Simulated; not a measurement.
# RhPb: vibrational, elastic and dielectric response, part 3 of 4

This session takes RhPb and sets out to find the equilibrium cell, relax to small forces and stress, compute the phonons at Γ and, if it has a gap, its response to an electric field, read the electric field gradients at the nuclei and get the elastic tensor.

DFT LDA, scalar-relativistic, plane waves, PAW. The steps go on from the part before.

### 5 Phonons at the zone centre

input.yaml

```yaml
crystal:
  lattice:
    - [5.6176226445, 0.0, 0.0]
    - [-2.8088113223, 4.865003919, 0.0]
    - [0.0, 0.0, 4.4073081343]
  atoms:
    - { symbol: Rh, position: [0.5, 0.0, 0.0] }
    - { symbol: Rh, position: [0.5, 0.5, 0.0] }
    - { symbol: Rh, position: [0.0, 0.5, 0.0] }
    - { symbol: Pb, position: [0.3333333333, 0.6666666667, 0.5] }
    - { symbol: Pb, position: [0.6666666667, 0.3333333333, 0.5] }
    - { symbol: Pb, position: [0.0, 0.0, 0.0] }
basis:
  ecutwfc: 420
kpoints:
  mp_grid: { grid: [6, 6, 8] }
hamiltonian:
  xc: lda
scf:
  occupations: { method: fermi_dirac, width: 0.15 }
output:
  eigenvalues: true
phonons:
  method: dfpt
  eigenvectors: true
```

The run is started by

```bash
> dft run input.yaml --threads 2 --pin off --max-ram 6144MiB --backend cpu --events-out ev --progress --plain --runs-dir out
```

Standard output:

```text
Warning: RAYON_NUM_THREADS=2 ignored (pool sized by the plan → 2); use --threads N
band count auto-derived: 57 (N_el = 93.0; filled up to band 47; 56 by the electrons, moments and atoms)
zone centre: on kpoints.mp_grid the ground state, and the responses unless they are solved on pairs of k-points, stand on 65 of the mesh's 288 k-points, reduced under 4 symmetry operations, with k and −k counted as one. Each operation leaves every solved displacement unchanged or reverses it
Engine: dft, aarch64-unknown-linux-gnu
Pseudopotentials: kind: paw
Pseudopotential: Rh, paw, valence charge 17, recommended cutoff 420 eV (normal), Rh.paw
Pseudopotential: Pb, paw, valence charge 14, recommended cutoff 420 eV (normal), Pb.paw
Functional definition: SPW92
  exchange = slater_x
  correlation = pw_c
Crystal: 6 atoms, lattice volume = 120.451 Å³
Basis set: ecut = 420 eV, 2343 PW (Γ), exchange–correlation on 80×80×60 points (8 copies of the dense FFT grid, shifted against one another)
Bands: 57, of which v1, the nominal top of the filled ones, is band 47 counted from 1 (46 counted from 0)
Symmetry: 24 space group operations
k-points: 65 of 288 (irreducible under 4 space group operations, time reversal used)
Non-local potential: Rh, projectors of the file, l = 0: 3, l = 1: 2, l = 2: 2, l = 3: 1
Non-local potential: Pb, projectors of the file, l = 0: 2, l = 1: 2, l = 2: 2, l = 3: 2
PAW form: soft (Blöchl's): semilocal exchange-correlation on the pseudo side does not see the compensation charge
PAW frozen core: Rh, regenerated for the run's functional, and the local potential with it (the file was generated under x = pbe(κ = 0.804, μ = 0.2195149727645171), c = pbe(β = 0.06672455060314922))
PAW frozen core: Pb, regenerated for the run's functional, and the local potential with it (the file was generated under x = pbe(κ = 0.804, μ = 0.2195149727645171), c = pbe(β = 0.06672455060314922))
PAW one-centre angular grid: Rh, 590 points (default); XC on 64 Gauss nodes
PAW one-centre angular grid: Pb, 590 points (default); XC on 64 Gauss nodes
Initial density: superposition of atomic densities (neutral atoms: chi_scale 0, normalization atom), corrected by the library's trained network
Initial wavefunctions: pseudopotential atomic-orbital guess
Functional: x = slater, c = lda
SCF iter   1: F=—  HF=-53643.608235 eV  |F-HF|=—  |Δ(HF+E_count)|=         —  Δρ=1.04e-2  dr2=1.48e-1  ethr=1.77e-3  ⟨swp⟩=8.5  Hψ=16333  notcnv=0  defer=17
preconditioner: auto → LDOS  [metal: Δε(μ)=0.029 eV  Ē_g=13.263 eV  σ=0.150 eV  W_gap=0.05  n_scr=32 (ndim 8)  ℏωp=28.1 eV  f_vac=0.028  D(μ)=2.55/eV (n_scr^D=20)  β→1.0]
SCF iter   2: F=—  HF=-53643.603868 eV  |F-HF|=—  |Δ(HF+E_count)|=   4.37e-3  Δρ=9.04e-3  dr2=1.07e-1  ethr=1.60e-4  ⟨swp⟩=2.9  Hψ=7744  notcnv=0  defer=33
SCF iter   3: F=—  HF=-53643.581691 eV  |F-HF|=—  |Δ(HF+E_count)|=   2.22e-2  Δρ=1.14e-3  dr2=1.61e-3  ethr=1.16e-4  ⟨swp⟩=2.0  Hψ=4692  notcnv=0  defer=33
SCF iter   4: F=—  HF=-53643.581489 eV  |F-HF|=—  |Δ(HF+E_count)|=   2.02e-4  Δρ=1.77e-4  dr2=3.75e-5  ethr=1.73e-6  ⟨swp⟩=2.0  Hψ=4733  notcnv=0  defer=33
SCF iter   5: F=—  HF=-53643.581487 eV  |F-HF|=—  |Δ(HF+E_count)|=   2.11e-6  Δρ=5.51e-5  dr2=4.26e-6  ethr=4.04e-8  ⟨swp⟩=2.0  Hψ=5601  notcnv=0  defer=33
SCF iter   6: F=—  HF=-53643.581487 eV  |F-HF|=—  |Δ(HF+E_count)|=   3.06e-8  Δρ=1.11e-5  dr2=1.84e-7  ethr=4.58e-9  ⟨swp⟩=2.1  Hψ=5671  notcnv=0  defer=33
SCF iter   7: F=—  HF=-53643.581487 eV  |F-HF|=—  |Δ(HF+E_count)|=   3.59e-8  Δρ=3.95e-6  dr2=2.10e-8  ethr=1.98e-10  ⟨swp⟩=2.0  Hψ=5552  notcnv=0  defer=33
SCF iter   8: F=—  HF=-53643.581487 eV  |F-HF|=—  |Δ(HF+E_count)|=   3.84e-9  Δρ=7.54e-7  dr2=8.39e-10  ethr=2.26e-11  ⟨swp⟩=2.0  Hψ=5750  notcnv=0  defer=33
SCF iter   9: F=—  HF=-53643.581487 eV  |F-HF|=—  |Δ(HF+E_count)|=  1.02e-10  Δρ=1.88e-7  dr2=4.40e-11  ethr=1.00e-12  ⟨swp⟩=2.1  Hψ=5861  notcnv=0  defer=33
SCF iter  10: F=-53643.581487 eV  HF=-53643.581487 eV  |F-HF|=0.00e0  |Δ(HF+E_count)|=  2.18e-11  Δρ=3.73e-8  dr2=1.50e-12  ethr=1.00e-12  ⟨swp⟩=11.4  Hψ=20517  notcnv=0
SCF 1 converged in 10 iterations: F = -53643.581487 eV  dr2 = 1.50e-12
DFPT response loops at Γ: preconditioner auto → Kerker (q_TF=auto, 2.613 Å⁻¹) (partly filled bands, converged f_vac=0.030); β = 1.00, the filter's whole step (`scf.mixing.beta` (0.50) is not read by the response loops under this deck's `scf.mixing.preconditioner`; to damp them name `kerker` or `kerker_dos`, under which they read `scf.mixing.beta`, and type it under 1.00, their step now; both keys bind the ground state too); Broyden in place of MSR1
SCF converged after 10 iterations
Free energy (F): -53643.581487 eV
Harris-Foulkes:  -53643.581487 eV  (|F-HF|=0.00e0)
Internal energy: -53643.387366 eV  (E = F + TS)
E sigma→0 (E₀):  -53643.484426 eV
Entropy (-TS):   -0.194121 eV (-32.353 meV/atom)
Fermi energy:    15.681947 eV
--- Per-component energies (eV) ---
  E_band       = -482.298750
  E_kinetic    = 2613.859213
  E_local      = -9766.388728  (includes V_loc(G=0)·N_el)
  E_nonlocal   = 2155.068717
  E_hartree    = 3808.370501
  E_xc         = -1319.915393
  E_vxc        = -1236.898856  (∫ρ·V_xc dr)
  E_paw        = -40719.546701  (= ΣΔE_a)
  E_vpaw       = -1864.682515  (= ΣTr[D̂ρ^β])
  E_aug_tail   = 0.002372  (compensation charges beyond the density's cutoff)
  E_ewald      = -10416.471653
  E_core_change = 1.634306  (= ΣΔE_core)
  E_smearing   = -0.194121  (= −TS)
  E_closure    = 0.000000  (closes the sum)
  Σ components = -53643.581487   (vs F -53643.581487, Δ=0.00e0)
--- Band table (eV; the first three rows and the last of 65) ---
  k-point 0: bands = ["-62.2280", "-62.1944", "-62.1944", "-30.4686", "-30.2726", "-30.2726", "-30.2709", "-30.2319", "-30.2319", "-30.0910", "-30.0910", "-30.0744", "-1.3658", "-1.3066", "-1.3066", "-1.2968", "-1.2589", "-1.2589", "-1.2368", "-1.2368", "-1.1624", "-1.1624", "-1.1285", "-1.1285", "-1.1178", "-1.1178", "-1.0806", "3.8900", "6.7185", "8.5157", "10.7226", "11.2323", "11.2323", "11.2940", "12.3910", "12.3910", "13.1633", "13.1633", "13.6665", "13.6665", "13.8195", "14.6585", "14.7426", "14.7426", "14.7822", "14.7822", "15.6694", "16.3427", "17.7868", "17.7868", "18.7342", "19.5400", "20.2008", "20.2008", "21.0701", "22.6362", "23.1775"]
  k-point 1: bands = ["-62.2280", "-62.1944", "-62.1944", "-30.4682", "-30.2726", "-30.2726", "-30.2715", "-30.2319", "-30.2319", "-30.0910", "-30.0910", "-30.0744", "-1.3553", "-1.3047", "-1.3047", "-1.2918", "-1.2571", "-1.2571", "-1.2560", "-1.2560", "-1.1526", "-1.1526", "-1.1431", "-1.1431", "-1.1010", "-1.1010", "-1.0866", "4.0189", "6.7043", "8.2641", "11.0938", "11.1899", "11.3866", "11.3866", "12.4147", "12.4147", "12.9066", "12.9066", "13.3934", "13.9398", "13.9398", "14.6442", "14.7465", "14.7465", "14.7596", "14.7596", "15.7488", "16.3430", "17.4669", "17.4669", "18.0736", "20.1330", "20.1330", "20.2081", "20.2920", "22.5140", "22.5140"]
  k-point 2: bands = ["-62.2280", "-62.1944", "-62.1944", "-30.4674", "-30.2730", "-30.2728", "-30.2728", "-30.2318", "-30.2318", "-30.0911", "-30.0911", "-30.0744", "-1.3311", "-1.3094", "-1.3094", "-1.2856", "-1.2856", "-1.2789", "-1.2541", "-1.2541", "-1.1469", "-1.1469", "-1.1400", "-1.1400", "-1.1010", "-1.0864", "-1.0864", "4.3900", "6.6162", "7.8484", "10.5206", "11.7635", "11.7635", "12.2373", "12.5568", "12.5568", "12.5588", "12.5588", "12.8374", "14.3345", "14.3345", "14.6101", "14.7168", "14.7168", "14.7547", "14.7547", "15.6650", "16.3436", "16.5837", "16.5837", "17.1344", "18.6471", "19.9164", "19.9164", "21.8092", "21.8092", "22.0965"]
  k-point 64: bands = ["-62.2167", "-62.2056", "-62.1944", "-30.3746", "-30.2824", "-30.2607", "-30.2461", "-30.2316", "-30.1945", "-30.1898", "-30.1359", "-30.0977", "-1.4076", "-1.3487", "-1.3357", "-1.2870", "-1.2795", "-1.2595", "-1.2069", "-1.2059", "-1.2010", "-1.1539", "-1.1174", "-1.0934", "-1.0763", "-1.0551", "-1.0005", "6.0156", "6.6664", "6.7818", "10.2002", "10.9791", "11.5215", "11.8186", "12.3516", "12.3818", "12.6640", "13.0116", "13.0676", "13.5953", "13.6947", "13.7085", "14.2081", "14.4945", "14.5492", "14.7949", "15.0270", "15.2110", "16.3199", "18.2725", "18.2811", "20.1309", "20.1466", "21.8004", "22.2673", "23.5270", "23.8306"]
--- Phonons (Γ-DFPT): 7 representative perturbations + reference, on 65 of 288 k-points (Σ response iterations 24) ---
  k mesh reduced under 4 symmetry operations, with k and −k counted as one. Each operation leaves every solved displacement unchanged or reverses it
  ASR residual: 8.611e-4 → 0.000e0 eV/Å²; symmetrization residual: 2.259e-5 eV/Å²
  ASR residual per site (eV/Å²): 8.61e-4 8.30e-4 8.30e-4 1.37e-4 1.37e-4 7.39e-5
  Γ frequencies (cm⁻¹): -77.43 0.00 0.00 0.00 57.36 75.19 75.19 103.46 103.46 115.69 115.69 126.30 126.30 138.88 197.27 197.27 198.12 229.74
  non-analytic LO–TO correction: not included (Born effective charges unavailable; polar crystals: no LO–TO splitting at Γ)
```

It took 4.1 min on 2 threads of Arm Neoverse V2, shared host; peak memory 1.5 GiB.

The optical modes at Γ, the three translations left out (i: imaginary):

```
cm⁻¹  modes
 77i      1
  57      1
  75      2
 103      2
 116      2
 126      2
 139      1
 197      2
 198      1
 230      1
```

Displacements in the most unstable mode (77i cm⁻¹), eigenvector over the root of the mass, scaled so that the longest move is 1.

```
atom      x      y     z
 Rh1  -1.00   0.00  0.00
 Rh2   0.50   0.87  0.00
 Rh3   0.50  -0.87  0.00
 Pb4   0.00   0.00  0.00
 Pb5   0.00   0.00  0.00
 Pb6   0.00   0.00  0.00
```

Displacements in the highest mode (230 cm⁻¹), eigenvector over the root of the mass, scaled so that the longest move is 1.

```
atom      x      y     z
 Rh1   0.00   1.00  0.00
 Rh2   0.87  -0.50  0.00
 Rh3  -0.87  -0.50  0.00
 Pb4   0.00   0.00  0.00
 Pb5   0.00   0.00  0.00
 Pb6   0.00   0.00  0.00
```

### 6 Electric field gradients at the nuclei

input.yaml: that of step 5 with these lines changed.

```diff
@@ -21,5 +21,11 @@
 output:
+  forces: true
+  stress: true
   eigenvalues: true
-phonons:
-  method: dfpt
-  eigenvectors: true
+  efg: {}
+checkpoint:
+  read: start.run
+  write: ck
+  compress: false
+  write_wavefunctions: false
+  write_every: 100000
```

The run is started by

```bash
> dft run input.yaml --threads 2 --pin off --max-ram 6144MiB --backend cpu --events-out ev --progress --plain --runs-dir out
```

Standard output:

```text
Warning: RAYON_NUM_THREADS=2 ignored (pool sized by the plan → 2); use --threads N
band count auto-derived: 57 (N_el = 93.0; filled up to band 47; 56 by the electrons, moments and atoms)
Rh, Pb: output.efg is read without spin–orbit coupling, which moves field gradients at and beside such atoms by some per cent and up to a factor of two; PAW files take it under magnetization.noncollinear and magnetization.spin_orbit
Engine: dft, aarch64-unknown-linux-gnu
Pseudopotentials: kind: paw
Pseudopotential: Rh, paw, valence charge 17, recommended cutoff 420 eV (normal), Rh.paw
Pseudopotential: Pb, paw, valence charge 14, recommended cutoff 420 eV (normal), Pb.paw
Functional definition: SPW92
  exchange = slater_x
  correlation = pw_c
Crystal: 6 atoms, lattice volume = 120.451 Å³
Basis set: ecut = 420 eV, 2343 PW (Γ)
Bands: 57, of which v1, the nominal top of the filled ones, is band 47 counted from 1 (46 counted from 0)
Symmetry: 24 space group operations
Space group: P6/mmm (ITA 191), of the structure as read, at distance tolerance 4.9e-5 Å
k-points: 35 of 288
Non-local potential: Rh, projectors of the file, l = 0: 3, l = 1: 2, l = 2: 2, l = 3: 1
Non-local potential: Pb, projectors of the file, l = 0: 2, l = 1: 2, l = 2: 2, l = 3: 2
PAW form: soft (Blöchl's): semilocal exchange-correlation on the pseudo side does not see the compensation charge
PAW frozen core: Rh, regenerated for the run's functional, and the local potential with it (the file was generated under x = pbe(κ = 0.804, μ = 0.2195149727645171), c = pbe(β = 0.06672455060314922))
PAW frozen core: Pb, regenerated for the run's functional, and the local potential with it (the file was generated under x = pbe(κ = 0.804, μ = 0.2195149727645171), c = pbe(β = 0.06672455060314922))
PAW one-centre angular grid: Rh, 590 points (default); XC on 64 Gauss nodes
PAW one-centre angular grid: Pb, 590 points (default); XC on 64 Gauss nodes
Initial density: read from a saved state, or passed on in memory by an earlier SCF of this step, an earlier step, the calling program or the single point that the run made first
Initial wavefunctions: pseudopotential atomic-orbital guess
Functional: x = slater, c = lda
iter 1 solved again at ethr=2.56e-8 eV; its pass at ethr=3.10e-3 eV (dr2=2.38e-5 eV) is discarded
SCF iter   1: F=—  HF=-53643.581485 eV  |F-HF|=—  |Δ(HF+E_count)|=         —  Δρ=1.78e-7  dr2=1.32e-11  ethr=2.56e-8  ⟨swp⟩=4.4  Hψ=15119  notcnv=0
eigensolver tolerance schedule: the retry pair's looser diagonalisation over-reported the residual by 1811179.66 of it (diagonalisation noise at an unbounded share of the residual, at the tolerance the schedule requests for it); recorded, not acted on — ethr = c·dr2/N_el stays at c = 1.0e-1
preconditioner: auto → LDOS  [metal: Δε(μ)=0.012 eV  Ē_g=13.282 eV  σ=0.150 eV  W_gap=0.02  n_scr=32 (ndim 8)  ℏωp=28.1 eV  f_vac=0.030  D(μ)=2.42/eV (n_scr^D=8)  β→1.0]
SCF iter   2: F=-53643.581485 eV  HF=-53643.581485 eV  |F-HF|=2.91e-11  |Δ(HF+E_count)|=   4.05e-7  Δρ=1.94e-7  dr2=2.05e-11  ethr=1.00e-12  ⟨swp⟩=10.3  Hψ=9639  notcnv=0
SCF 1 converged in 2 iterations: F = -53643.581485 eV  dr2 = 2.05e-11
SCF converged after 2 iterations
Free energy (F): -53643.581485 eV
Harris-Foulkes:  -53643.581485 eV  (|F-HF|=2.91e-11)
Internal energy: -53643.387364 eV  (E = F + TS)
E sigma→0 (E₀):  -53643.484425 eV
Entropy (-TS):   -0.194121 eV (-32.353 meV/atom)
Fermi energy:    15.681946 eV
--- Per-component energies (eV) ---
  E_band       = -482.298807
  E_kinetic    = 2613.859260
  E_local      = -9766.389016  (includes V_loc(G=0)·N_el)
  E_nonlocal   = 2155.068778
  E_hartree    = 3808.370708
  E_xc         = -1319.915391
  E_vxc        = -1236.898858  (∫ρ·V_xc dr)
  E_paw        = -40719.546729  (= ΣΔE_a)
  E_vpaw       = -1864.682540  (= ΣTr[D̂ρ^β])
  E_aug_tail   = 0.002372  (compensation charges beyond the density's cutoff)
  E_ewald      = -10416.471653
  E_core_change = 1.634306  (= ΣΔE_core)
  E_smearing   = -0.194121  (= −TS)
  E_closure    = -0.000000  (closes the sum)
  Σ components = -53643.581485   (vs F -53643.581485, Δ=0.00e0)
--- Forces (eV/Å), atoms counted from 1 ---
  atom   1  Rh     0.00000000    -0.00000000     0.00000000
  atom   2  Rh     0.00000000     0.00000000     0.00000000
  atom   3  Rh     0.00000000    -0.00000000     0.00000000
  atom   4  Pb     0.00000000    -0.00000000    -0.00000000
  atom   5  Pb    -0.00000000     0.00000000     0.00000000
  atom   6  Pb    -0.00000000     0.00000000     0.00000000
  max |Σ_I F_I| component: 1.85e-17 eV/Å
--- Stress (GPa, compression-positive) ---
       -0.001968      -0.000000       0.000000
       -0.000000      -0.001968       0.000000
        0.000000       0.000000       0.001501
  P = ⅓ Tr σ = -0.0008 GPa (-0.008 kbar)
--- PAW observables at the nuclei: V_zz in 10²¹ V/m², potentials from the cell's mean, atoms counted from 1 ---
  atom   1  Rh V_zz =    +4.955313   η = 0.6617   by run symmetry: allowed
            electrostatic potential = -7026.196458 V   contact ρ = none
  atom   2  Rh V_zz =    +4.955313   η = 0.6617   by run symmetry: allowed
            electrostatic potential = -7026.196458 V   contact ρ = none
  atom   3  Rh V_zz =    +4.955313   η = 0.6617   by run symmetry: allowed
            electrostatic potential = -7026.196458 V   contact ρ = none
  atom   4  Pb V_zz =   -52.718022   η = 0.0000   by run symmetry: allowed
            electrostatic potential = -17486.715657 V   contact ρ = none
  atom   5  Pb V_zz =   -52.718022   η = 0.0000   by run symmetry: allowed
            electrostatic potential = -17486.715657 V   contact ρ = none
  atom   6  Pb V_zz =   +88.673700   η = 0.0000   by run symmetry: allowed
            electrostatic potential = -17486.594543 V   contact ρ = none
--- Band table (eV; the first three rows and the last of 35) ---
  k-point 0: bands = ["-62.2280", "-62.1944", "-62.1944", "-30.4686", "-30.2726", "-30.2726", "-30.2709", "-30.2319", "-30.2319", "-30.0910", "-30.0910", "-30.0744", "-1.3658", "-1.3066", "-1.3066", "-1.2968", "-1.2589", "-1.2589", "-1.2368", "-1.2368", "-1.1624", "-1.1624", "-1.1285", "-1.1285", "-1.1178", "-1.1178", "-1.0806", "3.8900", "6.7185", "8.5157", "10.7226", "11.2323", "11.2323", "11.2940", "12.3910", "12.3910", "13.1633", "13.1633", "13.6665", "13.6665", "13.8195", "14.6585", "14.7426", "14.7426", "14.7822", "14.7822", "15.6694", "16.3427", "17.7868", "17.7868", "18.7342", "19.5400", "20.2008", "20.2008", "21.0701", "22.6362", "23.1775"]
  k-point 1: bands = ["-62.2280", "-62.1944", "-62.1944", "-30.4682", "-30.2726", "-30.2726", "-30.2715", "-30.2319", "-30.2319", "-30.0910", "-30.0910", "-30.0744", "-1.3553", "-1.3047", "-1.3047", "-1.2918", "-1.2571", "-1.2571", "-1.2560", "-1.2560", "-1.1526", "-1.1526", "-1.1431", "-1.1431", "-1.1010", "-1.1010", "-1.0866", "4.0189", "6.7043", "8.2641", "11.0938", "11.1899", "11.3866", "11.3866", "12.4147", "12.4147", "12.9066", "12.9066", "13.3934", "13.9398", "13.9398", "14.6442", "14.7465", "14.7465", "14.7596", "14.7596", "15.7488", "16.3430", "17.4669", "17.4669", "18.0736", "20.1330", "20.1330", "20.2081", "20.2920", "22.5140", "22.5140"]
  k-point 2: bands = ["-62.2280", "-62.1944", "-62.1944", "-30.4674", "-30.2730", "-30.2728", "-30.2728", "-30.2318", "-30.2318", "-30.0911", "-30.0911", "-30.0744", "-1.3311", "-1.3094", "-1.3094", "-1.2856", "-1.2856", "-1.2789", "-1.2541", "-1.2541", "-1.1469", "-1.1469", "-1.1400", "-1.1400", "-1.1010", "-1.0864", "-1.0864", "4.3900", "6.6162", "7.8484", "10.5206", "11.7635", "11.7635", "12.2373", "12.5568", "12.5568", "12.5588", "12.5588", "12.8374", "14.3345", "14.3345", "14.6101", "14.7168", "14.7168", "14.7547", "14.7547", "15.6650", "16.3436", "16.5837", "16.5837", "17.1344", "18.6471", "19.9164", "19.9164", "21.8092", "21.8092", "22.0965"]
  k-point 34: bands = ["-62.2111", "-62.2111", "-62.1944", "-30.3260", "-30.3260", "-30.2534", "-30.2534", "-30.2316", "-30.2040", "-30.1625", "-30.1286", "-30.1286", "-1.4211", "-1.3389", "-1.3151", "-1.3151", "-1.2711", "-1.2342", "-1.2342", "-1.2102", "-1.2102", "-1.1135", "-1.1135", "-1.1122", "-1.0710", "-1.0710", "-0.9827", "6.3417", "6.3417", "6.8966", "10.7490", "10.7490", "10.7576", "11.9916", "11.9916", "12.5137", "12.7038", "12.7038", "13.2496", "13.2496", "13.8023", "14.1502", "14.3464", "14.3464", "14.4962", "14.4962", "15.0049", "15.1127", "16.9618", "18.7761", "18.7761", "19.9882", "20.1323", "20.1323", "22.6558", "24.8213", "24.8213"]
```

Run time: 6.6 s. Hardware: 2 threads of Arm Neoverse V2, shared host; peak memory 0.54 GiB.

Field gradients at the distinct sites:

```
atom  V_zz (10²¹ V/m²)     η
 Rh1              4.96  0.66
 Pb4            -52.72  0.00
 Pb6             88.67  0.00
```

(Part 3 of 4 ends here.)
